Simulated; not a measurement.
# AuS: a listed cell, distorted in several ways

How do energy, forces, pressure and gap of AuS change under moves of single atoms, random distortions, further strains and shifts, swapped elements, distortions that keep the symmetry? Each case is one self-consistent run.

Computed with an electronic-structure code (DFT PBEsol, scalar-relativistic, plane waves, PAW, unless a step's input says otherwise).

### Step 1. The system as given

Symmetry: P6_3mc, No. 186, hexagonal system. The conventional cell has a = 3.933 Å, b = 3.933 Å, c = 6.818 Å, α = 90.00°, β = 90.00°, γ = 120.00°. S (site symmetry 3m) is surrounded by 4 Au at 2.42 to 2.48 Å. Au (site symmetry 3m) is surrounded by 4 S at 2.42 to 2.48 Å.

Coordinates:

```
CELL_PARAMETERS angstrom
3.93312 0.00000 0.00000
-1.96656 3.40618 0.00000
0.00000 0.00000 6.81818
ATOMIC_POSITIONS crystal
S 0.33333 0.66667 0.36468
S 0.66667 0.33333 0.86469
Au 0.33333 0.66667 0.01031
Au 0.66667 0.33333 0.51031
```

The structure comes from the Materials Project (structure only).

### Step 2. A single atom displaced

The change: atom 2 (S) moved by 0.04 Å.

input.yaml

```yaml
crystal:
  lattice:
    - [3.9331162719, 0.0, 0.0]
    - [-1.966558136, 3.4061786075, 0.0]
    - [0.0, 0.0, 6.818175]
  atoms:
    - { symbol: S, position: [0.33333333, 0.66666667, 0.364685] }
    - { symbol: S, position: [0.66666667, 0.33333333, 0.8712850066] }
    - { symbol: Au, position: [0.33333333, 0.66666667, 0.010314] }
    - { symbol: Au, position: [0.66666667, 0.33333333, 0.510314] }
basis:
  ecutwfc: 420
kpoints:
  mp_grid: { grid: [12, 12, 6] }
hamiltonian:
  xc: pbesol
scf:
  occupations: { method: gaussian, width: 0.1 }
output:
  forces: true
  stress: true
  eigenvalues: true
```

Log (excerpt; [...] marks lines left out):

```text
Warning: RAYON_NUM_THREADS=1 ignored (pool sized by the plan → 1); use --threads N
[...]
Pseudopotentials: kind: paw
Pseudopotential: S, paw, valence charge 6, recommended cutoff 420 eV (normal), S.paw
Pseudopotential: Au, paw, valence charge 19, recommended cutoff 420 eV (normal), Au.paw
Functional definition: PBEsol
[...]
Crystal: 4 atoms, lattice volume = 91.342 Å³
Basis set: ecut = 420 eV, 1823 PW (Γ), exchange–correlation on 54×54×96 points (8 copies of the dense FFT grid, shifted against one another)
Bands: 30, of which v1, the nominal top of the filled ones, is band 25 counted from 1 (24 counted from 0)
Symmetry: 6 space group operations
Space group: P3m1 (ITA 156), of the structure as read, at distance tolerance 4.5e-5 Å
k-points: 100 of 864 (time reversal used)
[...]
SCF iter   1: F=—  HF=-27783.138498 eV  |F-HF|=—  |Δ(HF+E_count)|=         —  Δρ=4.95e-3  dr2=2.69e-2  ethr=1.77e-3  ⟨swp⟩=5.2  Hψ=12192  notcnv=0
[...]
SCF iter   7: F=-27783.132222 eV  HF=-27783.132222 eV  |F-HF|=3.05e-8  |Δ(HF+E_count)|=   7.50e-8  Δρ=6.34e-6  dr2=5.51e-8  ethr=2.00e-10  ⟨swp⟩=4.4  Hψ=13264  notcnv=0
[...]
SCF converged after 7 iterations
Free energy (F): -27783.132222 eV
[...]
E sigma→0 (E₀):  -27783.123921 eV
Entropy (-TS):   -0.016602 eV (-4.151 meV/atom)
Fermi energy:    8.959093 eV
[...]
--- Forces (eV/Å), atoms counted from 1 ---
  atom   1  S     -0.00000000     0.00000000     0.12292671
  atom   2  S      0.00000000     0.00000000    -0.29123109
  atom   3  Au     0.00000000    -0.00000000     0.06929396
  atom   4  Au     0.00000000     0.00000000     0.09887179
[...]
--- Stress (GPa, compression-positive) ---
       -4.466350       0.000000      -0.000000
       -0.000000      -4.466350       0.000000
       -0.000000       0.000000      -5.738366
  P = ⅓ Tr σ = -4.8904 GPa (-48.904 kbar)
--- Band table (eV; the first three rows and the last of 100) ---
[...]
```

Run time: 12 s. Hardware: 1 thread of an x86-64 CPU, shared host; peak memory 0.52 GiB.

Sizes of the forces (eV/Å): S1 0.12, S2 0.29, Au3 0.07, Au4 0.10.

### Step 3. A distortion of lower symmetry

Against the listed cell: strain xx, yy, zz, yz, xz, xy = -0.1, +0.3, -0.8, +0.0, +0.0, -1.0 %; atoms moved by 0.10 Å root mean square, at most 0.13 Å.

input.yaml

```yaml
crystal:
  lattice:
    - [3.9282785389, -0.0393311627, 0.0]
    - [-1.9982010556, 3.4351771182, 0.0]
    - [0.0, 0.0, 6.7654705072]
  atoms:
    - { symbol: S, position: [0.3411471599, 0.6807918452, 0.3675439396] }
    - { symbol: S, position: [0.6588528401, 0.3192081548, 0.8675439396] }
    - { symbol: Au, position: [0.3581481657, 0.7042079854, 0.0074550604] }
    - { symbol: Au, position: [0.6418518343, 0.2957920146, 0.5074550604] }
basis:
  ecutwfc: 420
kpoints:
  mp_grid: { grid: [12, 12, 6] }
hamiltonian:
  xc: pbesol
scf:
  occupations: { method: gaussian, width: 0.1 }
output:
  forces: true
  stress: true
  eigenvalues: true
  populations: true
```

Log (excerpt; [...] marks lines left out):

```text
Warning: RAYON_NUM_THREADS=1 ignored (pool sized by the plan → 1); use --threads N
[...]
[... 4 set-up lines as earlier in the session ...]
[...]
Crystal: 4 atoms, lattice volume = 90.764 Å³
Basis set: ecut = 420 eV, 1787 PW (Γ), exchange–correlation on 54×54×96 points (8 copies of the dense FFT grid, shifted against one another)
Bands: 30, of which v1, the nominal top of the filled ones, is band 25 counted from 1 (24 counted from 0)
Symmetry: 2 space group operations
Space group: P21 (ITA 4), of the structure as read, at distance tolerance 4.5e-5 Å
k-points: 296 of 864 (time reversal used)
[...]
SCF converged after 7 iterations
Free energy (F): -27783.049309 eV
[...]
E sigma→0 (E₀):  -27783.040549 eV
Entropy (-TS):   -0.017521 eV (-4.380 meV/atom)
Fermi energy:    9.078677 eV
[...]
--- Forces (eV/Å), atoms counted from 1 ---
  atom   1  S      0.02437716    -0.77470691    -0.22374888
  atom   2  S     -0.02437716     0.77470691    -0.22374888
  atom   3  Au    -0.01093339    -0.66478264     0.22375453
  atom   4  Au     0.01093339     0.66478264     0.22375453
[...]
--- Stress (GPa, compression-positive) ---
       -5.232347       0.192471       0.000000
        0.192471      -0.273284       0.000000
        0.000000       0.000000      -4.199321
  P = ⅓ Tr σ = -3.2350 GPa (-32.350 kbar)
--- Band table (eV; the first three rows and the last of 296) ---
[...]
--- Löwdin populations: 4 sites ---
  site symbol       q [e]
     0      S      6.4552
     1      S      6.4552
     2     Au     18.3203
     3     Au     18.3203
  spilling = 0.008980 (of n_electrons = 50.000000)
```

It took 39 s on 1 thread of an x86-64 CPU, shared host; peak memory 0.83 GiB.

Per atom:

| atom | Löwdin electrons |
| --- | --- |
| S1 | 6.46 |
| S2 | 6.46 |
| Au3 | 18.32 |
| Au4 | 18.32 |

The Löwdin counts miss 0.45 of the 50 electrons, which the atomic orbitals do not span, so they are no charges.

### Step 4. A change within the space group

Against the listed cell: strain xx, yy, zz, yz, xz, xy = -0.6, -0.6, +5.4, +0.0, +0.0, +0.0 %; atoms moved by 0.03 Å root mean square, at most 0.03 Å.

input.yaml

```yaml
crystal:
  lattice:
    - [3.9106975092, 0.0, 0.0]
    - [-1.9553487546, 3.3867633894, 0.0]
    - [0.0, 0.0, 7.1884019025]
  atoms:
    - { symbol: S, position: [0.33333333, 0.66666667, 0.3602849956] }
    - { symbol: S, position: [0.66666667, 0.33333333, 0.8602849956] }
    - { symbol: Au, position: [0.33333333, 0.66666667, 0.0147140044] }
    - { symbol: Au, position: [0.66666667, 0.33333333, 0.5147140044] }
basis:
  ecutwfc: 420
kpoints:
  mp_grid: { grid: [12, 12, 6] }
hamiltonian:
  xc: pbesol
scf:
  occupations: { method: gaussian, width: 0.1 }
output:
  forces: true
  stress: true
  eigenvalues: true
  populations: true
```

Log (excerpt; [...] marks lines left out):

```text
Warning: RAYON_NUM_THREADS=1 ignored (pool sized by the plan → 1); use --threads N
[...]
[... 4 set-up lines as earlier in the session ...]
[...]
Crystal: 4 atoms, lattice volume = 95.208 Å³
Basis set: ecut = 420 eV, 1909 PW (Γ), exchange–correlation on 54×54×100 points (8 copies of the dense FFT grid, shifted against one another)
Bands: 30, of which v1, the nominal top of the filled ones, is band 25 counted from 1 (24 counted from 0)
Symmetry: 12 space group operations
Space group: P63mc (ITA 186), of the structure as read, at distance tolerance 4.6e-5 Å
k-points: 76 of 864 (time reversal used)
[...]
SCF converged after 7 iterations
Free energy (F): -27782.920811 eV
[...]
E sigma→0 (E₀):  -27782.912813 eV
Entropy (-TS):   -0.015995 eV (-3.999 meV/atom)
Fermi energy:    8.272176 eV
[...]
--- Forces (eV/Å), atoms counted from 1 ---
  atom   1  S      0.00000000     0.00000000    -0.06498239
  atom   2  S      0.00000000    -0.00000000    -0.06498239
  atom   3  Au     0.00000000    -0.00000000     0.06498722
  atom   4  Au     0.00000000     0.00000000     0.06498722
[...]
--- Stress (GPa, compression-positive) ---
       -6.280504       0.000000      -0.000000
        0.000000      -6.280504      -0.000000
       -0.000000      -0.000000     -11.411275
  P = ⅓ Tr σ = -7.9908 GPa (-79.908 kbar)
--- Band table (eV; the first three rows and the last of 76) ---
[...]
--- Löwdin populations: 4 sites ---
  site symbol       q [e]
     0      S      6.4512
     1      S      6.4512
     2     Au     18.3466
     3     Au     18.3466
  spilling = 0.008091 (of n_electrons = 50.000000)
```

Run time: 11 s. Hardware: 1 thread of an x86-64 CPU, shared host; peak memory 0.48 GiB.

By site:

| atom | Löwdin electrons |
| --- | --- |
| S1 | 6.45 |
| S2 | 6.45 |
| Au3 | 18.35 |
| Au4 | 18.35 |

The Löwdin counts miss 0.40 of the 50 electrons, which the atomic orbitals do not span, so they are no charges.

### Step 5. Substitution of an element, cell strained: Au → W, first probe

Against the listed cell: W takes all sites of Au, and lengths are scaled by 1.065 as a first guess of the size; strain xx, yy, zz, yz, xz, xy = -4.2, -4.2, -1.2, +0.0, +0.0, +0.0 %; atoms moved by 0.06 Å root mean square, at most 0.06 Å.

input.yaml

```yaml
crystal:
  lattice:
    - [4.0111961371, 0.0, 0.0]
    - [-2.0055980686, 3.4737977543, 0.0]
    - [0.0, 0.0, 7.1713143111]
  atoms:
    - { symbol: S, position: [0.33333333, 0.66666667, 0.3558849912] }
    - { symbol: S, position: [0.66666667, 0.33333333, 0.8558849912] }
    - { symbol: W, position: [0.33333333, 0.66666667, 0.0191140088] }
    - { symbol: W, position: [0.66666667, 0.33333333, 0.5191140088] }
basis:
  ecutwfc: 420
kpoints:
  mp_grid: { grid: [6, 6, 4] }
hamiltonian:
  xc: pbesol
scf:
  occupations: { method: gaussian, width: 0.1 }
output:
  forces: true
  stress: true
  eigenvalues: true
```

Log (excerpt; [...] marks lines left out):

```text
Warning: RAYON_NUM_THREADS=1 ignored (pool sized by the plan → 1); use --threads N
[...]
[... 2 set-up lines as earlier in the session ...]
Pseudopotential: W, paw, valence charge 14, recommended cutoff 420 eV (normal), W.paw
[... 1 set-up line as earlier in the session ...]
[...]
Crystal: 4 atoms, lattice volume = 99.926 Å³
Basis set: ecut = 420 eV, 1955 PW (Γ), exchange–correlation on 54×54×96 points (8 copies of the dense FFT grid, shifted against one another)
Bands: 24, of which v1, the nominal top of the filled ones, is band 20 counted from 1 (19 counted from 0)
[... 2 set-up lines as earlier in the session ...]
k-points: 21 of 144 (time reversal used)
[...]
SCF iter   1: F=—  HF=-22278.028700 eV  |F-HF|=—  |Δ(HF+E_count)|=         —  Δρ=7.66e-3  dr2=7.58e-2  ethr=1.77e-3  ⟨swp⟩=5.1  Hψ=2193  notcnv=0
[...]
SCF iter   7: F=-22278.014270 eV  HF=-22278.014270 eV  |F-HF|=5.23e-9  |Δ(HF+E_count)|=   7.72e-8  Δρ=3.01e-6  dr2=1.38e-8  ethr=2.50e-10  ⟨swp⟩=4.0  Hψ=1709  notcnv=0
[...]
SCF converged after 7 iterations
Free energy (F): -22278.014270 eV
[...]
E sigma→0 (E₀):  -22277.989964 eV
Entropy (-TS):   -0.048611 eV (-12.153 meV/atom)
Fermi energy:    8.889705 eV
[...]
--- Forces (eV/Å), atoms counted from 1 ---
  atom   1  S      0.00000000    -0.00000000     1.22721837
  atom   2  S      0.00000000     0.00000000     1.22721837
  atom   3  W     -0.00000000    -0.00000000    -1.22722296
  atom   4  W      0.00000000     0.00000000    -1.22722296
[...]
--- Stress (GPa, compression-positive) ---
      -27.242295       0.000000      -0.000000
        0.000000     -27.242295       0.000000
       -0.000000       0.000000     -23.456083
  P = ⅓ Tr σ = -25.9802 GPa (-259.802 kbar)
--- Band table (eV; the first three rows and the last of 21) ---
[... band rows left out ...]
[...]
```

Wall time 2.2 s (1 thread of an x86-64 CPU, shared host); peak memory 0.38 GiB.

### Step 6. One element swapped, cell strained: Au → W

input.yaml: that of step 5 with these lines changed.

```diff
@@ -13,3 +13,3 @@
 kpoints:
-  mp_grid: { grid: [6, 6, 4] }
+  mp_grid: { grid: [12, 12, 6] }
 hamiltonian:
@@ -22 +22,2 @@
   eigenvalues: true
+  populations: true
```

Log (excerpt; [...] marks lines left out):

```text
Warning: RAYON_NUM_THREADS=1 ignored (pool sized by the plan → 1); use --threads N
[...]
[... 4 set-up lines as earlier in the session ...]
[...]
Crystal: 4 atoms, lattice volume = 99.926 Å³
Basis set: ecut = 420 eV, 1955 PW (Γ), exchange–correlation on 54×54×96 points (8 copies of the dense FFT grid, shifted against one another)
Bands: 24, of which v1, the nominal top of the filled ones, is band 20 counted from 1 (19 counted from 0)
[... 2 set-up lines as earlier in the session ...]
k-points: 76 of 864 (time reversal used)
[...]
SCF converged after 7 iterations
Free energy (F): -22278.032496 eV
[...]
E sigma→0 (E₀):  -22278.008928 eV
Entropy (-TS):   -0.047136 eV (-11.784 meV/atom)
Fermi energy:    8.892187 eV
[...]
--- Forces (eV/Å), atoms counted from 1 ---
  atom   1  S      0.00000000    -0.00000000     1.21390858
  atom   2  S      0.00000000     0.00000000     1.21390858
  atom   3  W     -0.00000000    -0.00000000    -1.21390741
  atom   4  W     -0.00000000     0.00000000    -1.21390741
[...]
--- Stress (GPa, compression-positive) ---
      -27.383510      -0.000000      -0.000000
        0.000000     -27.383510       0.000000
       -0.000000       0.000000     -23.272456
  P = ⅓ Tr σ = -26.0132 GPa (-260.132 kbar)
--- Band table (eV; the first three rows and the last of 76) ---
[... band rows left out ...]
[...]
--- Löwdin populations: 4 sites ---
  site symbol       q [e]
     0      S      6.1341
     1      S      6.1341
     2      W     13.6285
     3      W     13.6285
  spilling = 0.011868 (of n_electrons = 40.000000)
```

It took 8.6 s on 1 thread of an x86-64 CPU, shared host; peak memory 0.44 GiB.

By site:

| atom | Löwdin electrons |
| --- | --- |
| S1 | 6.13 |
| S2 | 6.13 |
| W3 | 13.63 |
| W4 | 13.63 |

The Löwdin counts miss 0.47 of the 40 electrons, which the atomic orbitals do not span, so they are no charges.

### Step 7. One atom moved

What differs from the listed cell: atom 4 (Au) moved by 0.09 Å.

input.yaml

```yaml
crystal:
  lattice:
    - [3.9331162719, 0.0, 0.0]
    - [-1.966558136, 3.4061786075, 0.0]
    - [0.0, 0.0, 6.818175]
  atoms:
    - { symbol: S, position: [0.33333333, 0.66666667, 0.364685] }
    - { symbol: S, position: [0.66666667, 0.33333333, 0.864685] }
    - { symbol: Au, position: [0.33333333, 0.66666667, 0.010314] }
    - { symbol: Au, position: [0.6895492887, 0.33333333, 0.510314] }
basis:
  ecutwfc: 420
kpoints:
  mp_grid: { grid: [12, 12, 6] }
hamiltonian:
  xc: pbesol
scf:
  occupations: { method: gaussian, width: 0.1 }
output:
  forces: true
  stress: true
  eigenvalues: true
```

Log (excerpt; [...] marks lines left out):

```text
Warning: RAYON_NUM_THREADS=1 ignored (pool sized by the plan → 1); use --threads N
[...]
[... 4 set-up lines as earlier in the session ...]
[...]
Crystal: 4 atoms, lattice volume = 91.342 Å³
Basis set: ecut = 420 eV, 1823 PW (Γ), exchange–correlation on 54×54×96 points (8 copies of the dense FFT grid, shifted against one another)
Bands: 30, of which v1, the nominal top of the filled ones, is band 25 counted from 1 (24 counted from 0)
Symmetry: 1 space group operations
Space group: P1 (ITA 1), of the structure as read, at distance tolerance 4.5e-5 Å
k-points: 436 of 864 (time reversal used)
[...]
SCF iter   1: F=—  HF=-27783.138255 eV  |F-HF|=—  |Δ(HF+E_count)|=         —  Δρ=5.00e-3  dr2=2.74e-2  ethr=1.77e-3  ⟨swp⟩=5.2  Hψ=53202  notcnv=0
[...]
SCF iter   7: F=-27783.131743 eV  HF=-27783.131743 eV  |F-HF|=9.80e-9  |Δ(HF+E_count)|=   1.36e-7  Δρ=4.54e-6  dr2=2.46e-8  ethr=2.00e-10  ⟨swp⟩=6.4  Hψ=58857  notcnv=0
[...]
SCF converged after 7 iterations
Free energy (F): -27783.131743 eV
[...]
E sigma→0 (E₀):  -27783.123483 eV
Entropy (-TS):   -0.016521 eV (-4.130 meV/atom)
Fermi energy:    8.951168 eV
[...]
--- Forces (eV/Å), atoms counted from 1 ---
  atom   1  S      0.18824127     0.04177449    -0.07975441
  atom   2  S     -0.01824873    -0.00403383    -0.03797537
  atom   3  Au     0.01346246     0.00155990     0.03817865
  atom   4  Au    -0.18346724    -0.03930362     0.07957783
[...]
--- Stress (GPa, compression-positive) ---
       -4.429996       0.314835      -0.283427
        0.314835      -4.607467      -0.097615
       -0.283428      -0.097615      -5.498618
  P = ⅓ Tr σ = -4.8454 GPa (-48.454 kbar)
--- Band table (eV; the first three rows and the last of 436) ---
[...]
```

Run time: 46 s. Hardware: 1 thread of an x86-64 CPU, shared host; peak memory 1 GiB.

Sizes of the forces (eV/Å): S1 0.21, S2 0.04, Au3 0.04, Au4 0.20.

### Step 8. A random distortion, cell strained

The change: strain xx, yy, zz, yz, xz, xy = -2.8, -0.9, -2.1, +0.5, +0.6, -0.4 %; atoms moved by 0.15 Å root mean square, at most 0.18 Å.

input.yaml

```yaml
crystal:
  lattice:
    - [3.8230676786, -0.0164797572, 0.0217108018]
    - [-1.9258057277, 3.3826388397, 0.0061414303]
    - [0.037636326, 0.0340226932, 6.6772433228]
  atoms:
    - { symbol: S, position: [0.3140769847, 0.6279810885, 0.3695176715] }
    - { symbol: S, position: [0.710114369, 0.3541132151, 0.8655415342] }
    - { symbol: Au, position: [0.3556083873, 0.7039401118, 0.0162965393] }
    - { symbol: Au, position: [0.620200259, 0.3139655846, 0.498642255] }
basis:
  ecutwfc: 420
kpoints:
  mp_grid: { grid: [12, 12, 6] }
hamiltonian:
  xc: pbesol
scf:
  occupations: { method: gaussian, width: 0.1 }
output:
  forces: true
  stress: true
  eigenvalues: true
```

Log (excerpt; [...] marks lines left out):

```text
Warning: RAYON_NUM_THREADS=1 ignored (pool sized by the plan → 1); use --threads N
[...]
[... 4 set-up lines as earlier in the session ...]
[...]
Crystal: 4 atoms, lattice volume = 86.134 Å³
Basis set: ecut = 420 eV, 1675 PW (Γ), exchange–correlation on 54×54×90 points (8 copies of the dense FFT grid, shifted against one another)
Bands: 30, of which v1, the nominal top of the filled ones, is band 25 counted from 1 (24 counted from 0)
[... 1 set-up line as earlier in the session ...]
Space group: P1 (ITA 1), of the structure as read, at distance tolerance 4.4e-5 Å
k-points: 436 of 864 (time reversal used)
[...]
SCF iter   1: F=—  HF=-27783.094054 eV  |F-HF|=—  |Δ(HF+E_count)|=         —  Δρ=5.05e-3  dr2=2.59e-2  ethr=1.77e-3  ⟨swp⟩=5.2  Hψ=53556  notcnv=0
[...]
SCF iter   8: F=-27783.088295 eV  HF=-27783.088295 eV  |F-HF|=1.52e-8  |Δ(HF+E_count)|=   2.74e-8  Δρ=3.32e-6  dr2=1.89e-8  ethr=2.00e-10  ⟨swp⟩=5.6  Hψ=50341  notcnv=0
[...]
SCF converged after 8 iterations
Free energy (F): -27783.088295 eV
[...]
E sigma→0 (E₀):  -27783.080768 eV
Entropy (-TS):   -0.015055 eV (-3.764 meV/atom)
Fermi energy:    9.969867 eV
[...]
--- Forces (eV/Å), atoms counted from 1 ---
  atom   1  S     -0.71802807     0.69603052    -0.42197648
  atom   2  S     -0.39756214    -0.18226774    -0.18554386
  atom   3  Au     0.29591985     0.01895040    -0.13617795
  atom   4  Au     0.81966416    -0.53272431     0.74371516
[...]
--- Stress (GPa, compression-positive) ---
        2.954275      -0.753887       1.686424
       -0.753887      -0.699229      -1.271035
        1.686424      -1.271034      -1.221226
  P = ⅓ Tr σ = 0.3446 GPa (3.446 kbar)
--- Band table (eV; the first three rows and the last of 436) ---
[...]
```

Wall time 45 s (1 thread of an x86-64 CPU, shared host); peak memory 1 GiB.

Sizes of the forces (eV/Å): S1 1.09, S2 0.48, Au3 0.33, Au4 1.23.

### Step 9. All points side by side

| step | case | energy (meV/atom) | pressure (GPa) | largest force (eV/Å) | gap on the mesh (eV) |
| --- | --- | --- | --- | --- | --- |
| 2 | a single atom displaced | +0.0 | -4.9 | 0.29 | 0.00 |
| 3 | a distortion of lower symmetry | +20.8 | -3.2 | 0.81 | 0.00 |
| 4 | a change within the space group | +52.8 | -8.0 | 0.06 | 0.00 |
| 6 | one element swapped, cell strained: Au → W | n/a | -26.0 | 1.21 | 0.00 |
| 7 | one atom moved | +0.1 | -4.8 | 0.21 | 0.00 |
| 8 | a random distortion, cell strained | +10.8 | 0.3 | 1.23 | 0.00 |

Energies are counted from step 2, with the smearing taken to zero. Other atoms or functionals have another zero of energy (n/a). A gap of 0.00 means none on the mesh at this level.

In words: Among the distorted cells of the listed formula and level the largest force, 1.23 eV/Å, acts on Au4 in step 8. The pressure is 0.3 GPa in the smallest cell and -8.0 GPa in the largest; between them shape and moved atoms count too. The distorted cells of the listed formula and level show no gap on the mesh. The runs treat Au, W without spin-orbit coupling.
